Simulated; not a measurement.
# AlGaSiH (quartet): PBE, r2SCAN, PBE0, B3LYP, CAM-B3LYP over vertical spin and charge gaps and displaced geometries, cc-pVDZ, part 2 of 3

Gaussian basis; cc-pVDZ, all electrons in the functionals.

### 14 r2SCAN, displaced geometry v1

in.yaml reads:

```yaml
crystal:
  periodic: [false, false, false]
  atoms:
    - {symbol: Ga, position_ang: [0.002336, -0.281489, 2.305438]}
    - {symbol: Al, position_ang: [0.001505, -0.456463, -0.343045]}
    - {symbol: Si, position_ang: [0.049466, -0.191110, -2.767804]}
    - {symbol: H, position_ang: [-0.053306, 0.929062, 0.805412]}
basis:
  gaussian: {orbitals: cc-pVDZ}
magnetization: {spin_polarized: true, initial_magnetization: 3}
hamiltonian: {xc: {name: r2SCAN}}
output: {forces: true}
```

Started as:

```
$ dft run in.yaml --threads 1 --pin off --events-out ev --progress --plain --max-ram 2393MiB
```

The log of the run:

```text
Functional definition: r2SCAN
  name "r2SCAN"
  cite "Furness, Kaplan, Ning, Perdew & Sun, J. Phys. Chem. Lett. 11, 8208 (2020) doi:10.1021/acs.jpclett.0c02405"
  cite "Furness, Kaplan, Ning, Perdew & Sun, J. Phys. Chem. Lett. 11, 9248 (2020) doi:10.1021/acs.jpclett.0c03077"
  parent r2scan
  parameter k0 = 0.174
  parameter k1 = 0.065
  parameter a1 = 4.9479
  exchange = r2scan_x(k0 = k0, k1 = k1, a1 = a1)
  correlation = r2scan_c
733 factors; integrals over basis functions are off by at most 1.1e-3 eV
mean field evaluation 1: about -66861.7423 eV, gradient 9.9e0 eV
mean field evaluation 2: about -66850.9225 eV, gradient 2.8e1 eV
mean field evaluation 4: about -66862.6655 eV, gradient 3.2e0 eV
mean field evaluation 8: about -66862.7885 eV, gradient 3.4e-1 eV
mean field evaluation 16: about -66862.7905 eV, gradient 9.9e-4 eV
mean field evaluation 32: about -66862.3028 eV, gradient 5.6e0 eV
mean field -66862.79049868 eV, -2457.1622295994 hartree, gradient 5.9e-5 eV, S^2 3.762312; 5 other end points of the search recorded, 0 dependent functions left out
the calculation of the forces begins
reference -66862.79051302 eV, -2457.1622301264 hartree; 31, 28 occupied and 37, 40 virtual orbitals, 733 factors
Total energy: -66862.79051302 eV, -2457.1622301264 hartree
Atom 0 at     0.002336    -0.281489     2.305438 Å, force    -0.003154     0.018934    -0.088289 eV/Å
Atom 1 at     0.001505    -0.456463    -0.343045 Å, force     0.010226    -0.023390    -0.221147 eV/Å
Atom 2 at     0.049466    -0.191110    -2.767804 Å, force    -0.006342    -0.029366     0.225937 eV/Å
Atom 3 at    -0.053306     0.929062     0.805412 Å, force    -0.000730     0.033822     0.083499 eV/Å
Dipole moment:    -0.010473    -0.007413     0.578042 e Å
```

Wall time 27 s (1 thread of Arm Neoverse N1, shared host).

From the report: ⟨S²⟩ of the determinant 3.762 (pure quartet: 3.75).

From charge 0, quartet: +0.004 eV.

### 15 r2SCAN, displaced geometry v2

in.yaml reads:

```yaml
crystal:
  periodic: [false, false, false]
  atoms:
    - {symbol: Ga, position_ang: [0.064567, -0.255895, 2.274058]}
    - {symbol: Al, position_ang: [-0.100305, -0.406353, -0.351678]}
    - {symbol: Si, position_ang: [-0.023688, -0.232734, -2.742004]}
    - {symbol: H, position_ang: [0.059426, 0.894982, 0.819624]}
basis:
  gaussian: {orbitals: cc-pVDZ}
magnetization: {spin_polarized: true, initial_magnetization: 3}
hamiltonian: {xc: {name: r2SCAN}}
```

The command is unchanged.

The log of the run, cut to the lines that bear on the results:

```text
Functional definition: r2SCAN
  name "r2SCAN"
  cite "Furness, Kaplan, Ning, Perdew & Sun, J. Phys. Chem. Lett. 11, 8208 (2020) doi:10.1021/acs.jpclett.0c02405"
  cite "Furness, Kaplan, Ning, Perdew & Sun, J. Phys. Chem. Lett. 11, 9248 (2020) doi:10.1021/acs.jpclett.0c03077"
  parent r2scan
[...]
733 factors; integrals over basis functions are off by at most 1.1e-3 eV
[...]
mean field -66862.77621830 eV, -2457.1617048052 hartree, gradient 1.4e-5 eV, S^2 3.761409; 7 other end points of the search recorded, 0 dependent functions left out
reference -66862.77623258 eV, -2457.1617053297 hartree; 31, 28 occupied and 37, 40 virtual orbitals, 733 factors
Total energy: -66862.77623258 eV, -2457.1617053297 hartree
```

Run time: 27 s. Hardware: 1 thread of Arm Neoverse N1, shared host.

From the report: ⟨S²⟩ of the determinant 3.761 (pure quartet: 3.75).

From charge 0, quartet: +0.018 eV.

### 16 PBE0, charge 0, quartet

in.yaml reads:

```yaml
crystal:
  periodic: [false, false, false]
  atoms:
    - {symbol: Ga, position_ang: [-0.000001, -0.279644, 2.283217]}
    - {symbol: Al, position_ang: [0.000001, -0.438476, -0.354113]}
    - {symbol: Si, position_ang: [-0.000002, -0.232433, -2.736259]}
    - {symbol: H, position_ang: [0.000003, 0.950553, 0.807155]}
basis:
  gaussian: {orbitals: cc-pVDZ}
magnetization: {spin_polarized: true, initial_magnetization: 3}
hamiltonian: {xc: {name: PBE0}}
output: {forces: true, orbitals: {seedname: orbitals}}
```

Launched as before.

The log of the run:

```text
Functional definition: PBE0
  name "PBE0"
  cite "Adamo & Barone, J. Chem. Phys. 110, 6158 (1999) doi:10.1063/1.478522"
  cite "Perdew, Burke & Ernzerhof, Phys. Rev. Lett. 77, 3865 (1996) doi:10.1103/PhysRevLett.77.3865"
  parent pbe
  parameter a = 0.25
  parameter kappa = 0.804
  parameter beta = 0.06672455060314922
  exchange = (1 - a)*pbe_x(kappa = kappa, mu = beta*pi^2/3) + a*exact_x
  correlation = pbe_c(beta = beta)
733 factors; integrals over basis functions are off by at most 1.1e-3 eV
mean field evaluation 1: about -66850.5301 eV, gradient 8.6e0 eV
mean field evaluation 2: about -66849.1470 eV, gradient 1.3e1 eV
mean field evaluation 4: about -66851.3804 eV, gradient 1.3e0 eV
mean field evaluation 8: about -66851.4406 eV, gradient 5.6e-2 eV
mean field evaluation 16: about -66851.4408 eV, gradient 2.5e-3 eV
mean field evaluation 32: about -66851.3016 eV, gradient 1.0e0 eV
mean field -66851.44081427 eV, -2456.7451363905 hartree, gradient 3.2e-5 eV, S^2 3.760480; 2 other end points of the search recorded, 0 dependent functions left out
the calculation of the forces begins
reference -66851.44084112 eV, -2456.7451373771 hartree; 31, 28 occupied and 37, 40 virtual orbitals, 733 factors
Total energy: -66851.44084112 eV, -2456.7451373771 hartree
Atom 0 at    -0.000001    -0.279644     2.283217 Å, force    -0.000000    -0.017777     0.062726 eV/Å
Atom 1 at     0.000001    -0.438476    -0.354113 Å, force    -0.000000    -0.090525     0.031630 eV/Å
Atom 2 at    -0.000002    -0.232433    -2.736259 Å, force     0.000000     0.013470    -0.128703 eV/Å
Atom 3 at     0.000003     0.950553     0.807155 Å, force     0.000000     0.094832     0.034348 eV/Å
Dipole moment:     0.000000    -0.009842     0.610154 e Å
```

Wall time 12 s (1 thread of Arm Neoverse N1, shared host).

From the report: ⟨S²⟩ of the determinant 3.760 (pure quartet: 3.75).

### 17 PBE0, charge 0, doublet

in.yaml, as its differences from that of step 16:

```diff
@@ -9,3 +9,3 @@
   gaussian: {orbitals: cc-pVDZ}
-magnetization: {spin_polarized: true, initial_magnetization: 3}
+magnetization: {spin_polarized: true, initial_magnetization: 1}
 hamiltonian: {xc: {name: PBE0}}
```

Launched as before.

The log of the run:

```text
Functional definition: PBE0
  name "PBE0"
  cite "Adamo & Barone, J. Chem. Phys. 110, 6158 (1999) doi:10.1063/1.478522"
  cite "Perdew, Burke & Ernzerhof, Phys. Rev. Lett. 77, 3865 (1996) doi:10.1103/PhysRevLett.77.3865"
  parent pbe
  parameter a = 0.25
  parameter kappa = 0.804
  parameter beta = 0.06672455060314922
  exchange = (1 - a)*pbe_x(kappa = kappa, mu = beta*pi^2/3) + a*exact_x
  correlation = pbe_c(beta = beta)
733 factors; integrals over basis functions are off by at most 1.1e-3 eV
mean field evaluation 1: about -66849.5728 eV, gradient 1.0e1 eV
mean field evaluation 2: about -66830.2327 eV, gradient 3.8e1 eV
mean field evaluation 4: about -66850.5965 eV, gradient 4.9e0 eV
mean field evaluation 8: about -66850.9529 eV, gradient 2.4e-1 eV
mean field evaluation 16: about -66850.9604 eV, gradient 5.7e-2 eV
mean field evaluation 32: about -66851.3128 eV, gradient 2.3e-1 eV
mean field evaluation 64: about -66851.4451 eV, gradient 1.3e-2 eV
mean field evaluation 96: about -66850.9983 eV, gradient 7.6e-3 eV
mean field evaluation 128: about -66851.2489 eV, gradient 5.8e-1 eV
mean field evaluation 160: about -66851.2070 eV, gradient 5.8e-1 eV
mean field -66851.44511237 eV, -2456.7452943425 hartree, gradient 5.7e-6 eV, S^2 1.551777; 13 other end points of the search recorded, 0 dependent functions left out
the calculation of the forces begins
reference -66851.44513830 eV, -2456.7452952955 hartree; 30, 29 occupied and 38, 39 virtual orbitals, 733 factors
Total energy: -66851.44513830 eV, -2456.7452952955 hartree
Atom 0 at    -0.000001    -0.279644     2.283217 Å, force    -0.000000    -0.124202     0.334256 eV/Å
Atom 1 at     0.000001    -0.438476    -0.354113 Å, force     0.000001     0.243788    -0.053162 eV/Å
Atom 2 at    -0.000002    -0.232433    -2.736259 Å, force    -0.000000    -0.038325    -0.005686 eV/Å
Atom 3 at     0.000003     0.950553     0.807155 Å, force    -0.000000    -0.081260    -0.275408 eV/Å
Dipole moment:     0.000000     0.045383     0.520509 e Å
```

Run time: 73 s. Hardware: 1 thread of Arm Neoverse N1, shared host.

From the report: ⟨S²⟩ of the determinant 1.552 (pure doublet: 0.75). The determinant of PBE0 (⟨S²⟩ 1.55) is far from a pure spin state, so its energy mixes those of several spin states; that is harmless only where they are near-degenerate.

From charge 0, quartet: -0.004 eV.

The fields below are evaluated on a grid from the run's orbitals.

Frontier orbitals at PBE0/cc-pVDZ (alpha spin), with the share of their density that lies nearest to each atom:

| orbital | energy (eV) | lies on |
| --- | --- | --- |
| HOMO | -5.45 | Si3 70 %; Al2 20 %; Ga1 8 % |
| LUMO | -3.25 | Si3 37 %; Ga1 31 %; Al2 24 % |

ELF in a plane through or near 4 of the atoms.

Ten even steps from '0' (0.00) to '9' (1.00):
```
0000000000000000000000000000
0000000000000000000000000000
0000000000000001110000000000
0000000000000025531000000000
0001223322100169983100000000
0012455543210289994211210000
0136887766422599996346652000
0358987677643599995347885100
1579931247852289972225798300
1589816727821028831223699410
1689815717727715515662489620
1589931227737625516462489620
1478986456711227622433599510
0358887545742168742224698300
0125665323577898765557886100
0012443212467888766778873000
0000111001245776544555420000
0000000000123554322221100000
0000000000001111100000000000
0000000000000000000000000000
```
The map spans 10.7 Å across and 7.0 Å up, centred on the molecule. Atoms in the plane (x, y in Å): Ga1 (2.3, -0.4), Al2 (-0.4, -0.4), Si3 (-2.7, 0.0), H4 (0.9, 0.9).

On the surface of density 0.002 e/bohr³ the electrostatic potential runs from -0.59 V near Si3 to 2.15 V near Ga1.

The spin density lies nearest to Si3 57 %; Al2 23 %; Ga1 16 % (beta excess).

### 18 PBE0, charge 0, sextet

in.yaml, as its differences from that of step 17:

```diff
@@ -9,4 +9,4 @@
   gaussian: {orbitals: cc-pVDZ}
-magnetization: {spin_polarized: true, initial_magnetization: 1}
+magnetization: {spin_polarized: true, initial_magnetization: 5}
 hamiltonian: {xc: {name: PBE0}}
-output: {forces: true, orbitals: {seedname: orbitals}}
+output: {orbitals: {seedname: orbitals}}
```

Launched as before.

The log of the run, cut to the lines that bear on the results:

```text
Functional definition: PBE0
  name "PBE0"
  cite "Adamo & Barone, J. Chem. Phys. 110, 6158 (1999) doi:10.1063/1.478522"
  cite "Perdew, Burke & Ernzerhof, Phys. Rev. Lett. 77, 3865 (1996) doi:10.1103/PhysRevLett.77.3865"
  parent pbe
[...]
733 factors; integrals over basis functions are off by at most 1.1e-3 eV
[...]
mean field -66849.57541835 eV, -2456.6765843548 hartree, gradient 5.8e-5 eV, S^2 8.755111; 2 other end points of the search recorded, 0 dependent functions left out
reference -66849.57544626 eV, -2456.6765853803 hartree; 32, 27 occupied and 36, 41 virtual orbitals, 733 factors
Total energy: -66849.57544626 eV, -2456.6765853803 hartree
```

Run time: 11 s. Hardware: 1 thread of Arm Neoverse N1, shared host.

From the report: ⟨S²⟩ of the determinant 8.755 (pure sextet: 8.75).

From charge 0, quartet: +1.865 eV.

### 19 PBE0, charge 1, triplet

in.yaml, as its differences from that of step 18:

```diff
@@ -9,4 +9,5 @@
   gaussian: {orbitals: cc-pVDZ}
-magnetization: {spin_polarized: true, initial_magnetization: 5}
+total_charge: 1
+magnetization: {spin_polarized: true, initial_magnetization: 2}
 hamiltonian: {xc: {name: PBE0}}
-output: {orbitals: {seedname: orbitals}}
+output: {forces: true, orbitals: {seedname: orbitals}}
```

Same command.

The log of the run:

```text
Functional definition: PBE0
  name "PBE0"
  cite "Adamo & Barone, J. Chem. Phys. 110, 6158 (1999) doi:10.1063/1.478522"
  cite "Perdew, Burke & Ernzerhof, Phys. Rev. Lett. 77, 3865 (1996) doi:10.1103/PhysRevLett.77.3865"
  parent pbe
  parameter a = 0.25
  parameter kappa = 0.804
  parameter beta = 0.06672455060314922
  exchange = (1 - a)*pbe_x(kappa = kappa, mu = beta*pi^2/3) + a*exact_x
  correlation = pbe_c(beta = beta)
733 factors; integrals over basis functions are off by at most 1.1e-3 eV
mean field evaluation 1: about -66843.0858 eV, gradient 1.1e1 eV
mean field evaluation 2: about -66842.7757 eV, gradient 1.2e1 eV
mean field evaluation 4: about -66844.4860 eV, gradient 2.1e0 eV
mean field evaluation 8: about -66844.5938 eV, gradient 3.2e-1 eV
mean field evaluation 16: about -66844.6071 eV, gradient 1.5e-2 eV
mean field evaluation 32: about -66844.6071 eV, gradient 1.2e-4 eV
mean field -66844.60713622 eV, -2456.4940033542 hartree, gradient 1.7e-5 eV, S^2 2.071310; 5 other end points of the search recorded, 0 dependent functions left out
the calculation of the forces begins
reference -66844.60716514 eV, -2456.4940044169 hartree; 30, 28 occupied and 38, 40 virtual orbitals, 733 factors
Total energy: -66844.60716514 eV, -2456.4940044169 hartree
Atom 0 at    -0.000001    -0.279644     2.283217 Å, force    -0.000000    -0.310998     1.115247 eV/Å
Atom 1 at     0.000001    -0.438476    -0.354113 Å, force     0.000001     0.575730     0.316538 eV/Å
Atom 2 at    -0.000002    -0.232433    -2.736259 Å, force    -0.000000     0.000272    -0.577407 eV/Å
Atom 3 at     0.000003     0.950553     0.807155 Å, force    -0.000001    -0.265004    -0.854377 eV/Å
Dipole moment:     0.000000     0.039466    -0.386201 e Å
```

It took 18 s on 1 thread of Arm Neoverse N1, shared host.

From the report: ⟨S²⟩ of the determinant 2.071 (pure triplet: 2.00).

From charge 0, quartet: +6.834 eV.

Orbitals, density, ELF and potential are computed afterwards from the orbital file.

Frontier orbitals at PBE0/cc-pVDZ (alpha spin), with the share of their density that lies nearest to each atom:

| orbital | energy (eV) | lies on |
| --- | --- | --- |
| HOMO-1 | -10.81 | Si3 74 %; Al2 24 % |
| HOMO | -10.75 | Si3 39 %; Al2 34 %; Ga1 23 % |
| LUMO | -8.40 | Si3 68 %; Al2 14 %; Ga1 13 % |

ELF in a plane through or near 4 of the atoms.

Ten even steps from ' ' (0.00) to '@' (1.00):
```
                                                        
                                                        
                              ....                      
                            ::++++--                    
          ....            ::##@@@@%%::                  
      ..------::..      ..==@@@@@@@@==..                
    ::++######++----::..::**@@@@@@@@++::::--==::        
  ..==%%@@%%##++++++==----**@@@@@@@@==::--++##**::      
  --##@@@@--..::--####==::::%%@@@@##::::::==**@@**      
  ==##@@%%..**##::##%%::..  ::%%%%--..::::::++%%%%..    
  ==%%@@%%..++##..####::####..++==..++****::==%%@@--    
  ==##@@@@--..::::####--##**::====..**==**::==%%@@--    
  ::++%%@@##++::==**##....::::**++::::==----++%%@@::    
  ..--**%%##++::--==##++::..**##**--::::::==**@@%%..    
      ::----::..  ::++%%%%@@@@##**++++++++##@@@@==      
        ....      ..==##%%@@@@**==++**##%%@@@@**..      
                    ::++##%%##==::::==++**++==..        
                    ..::==++==::........::..            
                          ..                            
                                                        
```
The map spans 10.7 Å across and 7.0 Å up, centred on the molecule. Atoms in the plane (x, y in Å): Ga1 (2.3, -0.4), Al2 (-0.4, -0.4), Si3 (-2.7, 0.0), H4 (0.9, 0.9).

log10 of the density (e/Å³) in the same plane.

Ten even steps from ' ' (-4.0) to '@' (2.0):
```
                                                        
                            ......                      
        ....................::::::::....                
      ......::::::::..::::::::::::::::::....            
  ....::::--------::::::::----====----::::......        
  ..::::--------------------========------::::....      
..::::--====================++****++====------::::..    
..::--====++++++++++======++++****++++======----::....  
::----==++******++++++++++++++******++++++++==----::..  
::----==++**%%%%****++++****++****++**##**++++==--::..  
::----==++**%%%%********%%%%**++++**%%@@%%**++==--::..  
::----==++**####**++++**%%@@**++++**%%@@@@**++==--::..  
..::--==++++++++++++++++**##++++++++######**++==--::..  
..::----====++====++++++++++++++++++******++++==--::..  
....::------==============++========++++++====--::....  
  ....::::------------======================----::....  
    ......::::::::::------------------------::::..      
        ........::::::::::----::::::::::::::::....      
                ......::::::::::::............          
                  ........................              
```
The map spans 10.7 Å across and 7.0 Å up, centred on the molecule. Atoms in the plane (x, y in Å): Ga1 (2.3, -0.4), Al2 (-0.4, -0.4), Si3 (-2.7, 0.0), H4 (0.9, 0.9).

On the surface of density 0.002 e/bohr³ the electrostatic potential runs from 4.01 V near Si3 to 6.81 V near Ga1.

The spin density lies nearest to Si3 55 %; Al2 29 %; Ga1 12 %.

### 20 PBE0, charge 1, quintet

in.yaml, as its differences from that of step 19:

```diff
@@ -10,4 +10,4 @@
 total_charge: 1
-magnetization: {spin_polarized: true, initial_magnetization: 2}
+magnetization: {spin_polarized: true, initial_magnetization: 4}
 hamiltonian: {xc: {name: PBE0}}
-output: {forces: true, orbitals: {seedname: orbitals}}
+output: {orbitals: {seedname: orbitals}}
```

Same command.

The log of the run, cut to the lines that bear on the results:

```text
Functional definition: PBE0
  name "PBE0"
  cite "Adamo & Barone, J. Chem. Phys. 110, 6158 (1999) doi:10.1063/1.478522"
  cite "Perdew, Burke & Ernzerhof, Phys. Rev. Lett. 77, 3865 (1996) doi:10.1103/PhysRevLett.77.3865"
  parent pbe
[...]
733 factors; integrals over basis functions are off by at most 1.1e-3 eV
[...]
mean field -66843.39515022 eV, -2456.4494636899 hartree, gradient 5.3e-5 eV, S^2 6.006331; 2 other end points of the search recorded, 0 dependent functions left out
reference -66843.39518054 eV, -2456.4494648045 hartree; 31, 27 occupied and 37, 41 virtual orbitals, 733 factors
Total energy: -66843.39518054 eV, -2456.4494648045 hartree
```

Wall time 9.5 s (1 thread of Arm Neoverse N1, shared host).

From the report: ⟨S²⟩ of the determinant 6.006 (pure quintet: 6.00).

From charge 0, quartet: +8.046 eV.

### 21 PBE0, displaced geometry v1

in.yaml reads:

```yaml
crystal:
  periodic: [false, false, false]
  atoms:
    - {symbol: Ga, position_ang: [0.002336, -0.281489, 2.305438]}
    - {symbol: Al, position_ang: [0.001505, -0.456463, -0.343045]}
    - {symbol: Si, position_ang: [0.049466, -0.191110, -2.767804]}
    - {symbol: H, position_ang: [-0.053306, 0.929062, 0.805412]}
basis:
  gaussian: {orbitals: cc-pVDZ}
magnetization: {spin_polarized: true, initial_magnetization: 3}
hamiltonian: {xc: {name: PBE0}}
output: {forces: true, orbitals: {seedname: orbitals}}
```

The command is unchanged.

The log of the run:

```text
Functional definition: PBE0
  name "PBE0"
  cite "Adamo & Barone, J. Chem. Phys. 110, 6158 (1999) doi:10.1063/1.478522"
  cite "Perdew, Burke & Ernzerhof, Phys. Rev. Lett. 77, 3865 (1996) doi:10.1103/PhysRevLett.77.3865"
  parent pbe
  parameter a = 0.25
  parameter kappa = 0.804
  parameter beta = 0.06672455060314922
  exchange = (1 - a)*pbe_x(kappa = kappa, mu = beta*pi^2/3) + a*exact_x
  correlation = pbe_c(beta = beta)
733 factors; integrals over basis functions are off by at most 1.1e-3 eV
mean field evaluation 1: about -66850.5191 eV, gradient 8.6e0 eV
mean field evaluation 2: about -66848.9547 eV, gradient 1.4e1 eV
mean field evaluation 4: about -66851.3766 eV, gradient 1.3e0 eV
mean field evaluation 8: about -66851.4368 eV, gradient 6.0e-2 eV
mean field evaluation 16: about -66851.4370 eV, gradient 2.6e-3 eV
mean field evaluation 32: about -66850.5932 eV, gradient 3.2e0 eV
mean field -66851.43704794 eV, -2456.7449979802 hartree, gradient 2.1e-5 eV, S^2 3.761457; 2 other end points of the search recorded, 0 dependent functions left out
the calculation of the forces begins
reference -66851.43707495 eV, -2456.7449989728 hartree; 31, 28 occupied and 37, 40 virtual orbitals, 733 factors
Total energy: -66851.43707495 eV, -2456.7449989728 hartree
Atom 0 at     0.002336    -0.281489     2.305438 Å, force    -0.001866    -0.011575     0.002877 eV/Å
Atom 1 at     0.001505    -0.456463    -0.343045 Å, force     0.012887    -0.082530    -0.317144 eV/Å
Atom 2 at     0.049466    -0.191110    -2.767804 Å, force    -0.006687    -0.028595     0.228833 eV/Å
Atom 3 at    -0.053306     0.929062     0.805412 Å, force    -0.004334     0.122700     0.085434 eV/Å
Dipole moment:    -0.010486    -0.010762     0.633710 e Å
```

It took 12 s on 1 thread of Arm Neoverse N1, shared host.

From the report: ⟨S²⟩ of the determinant 3.761 (pure quartet: 3.75).

From charge 0, quartet: +0.004 eV.

[end of part 2 of 3]
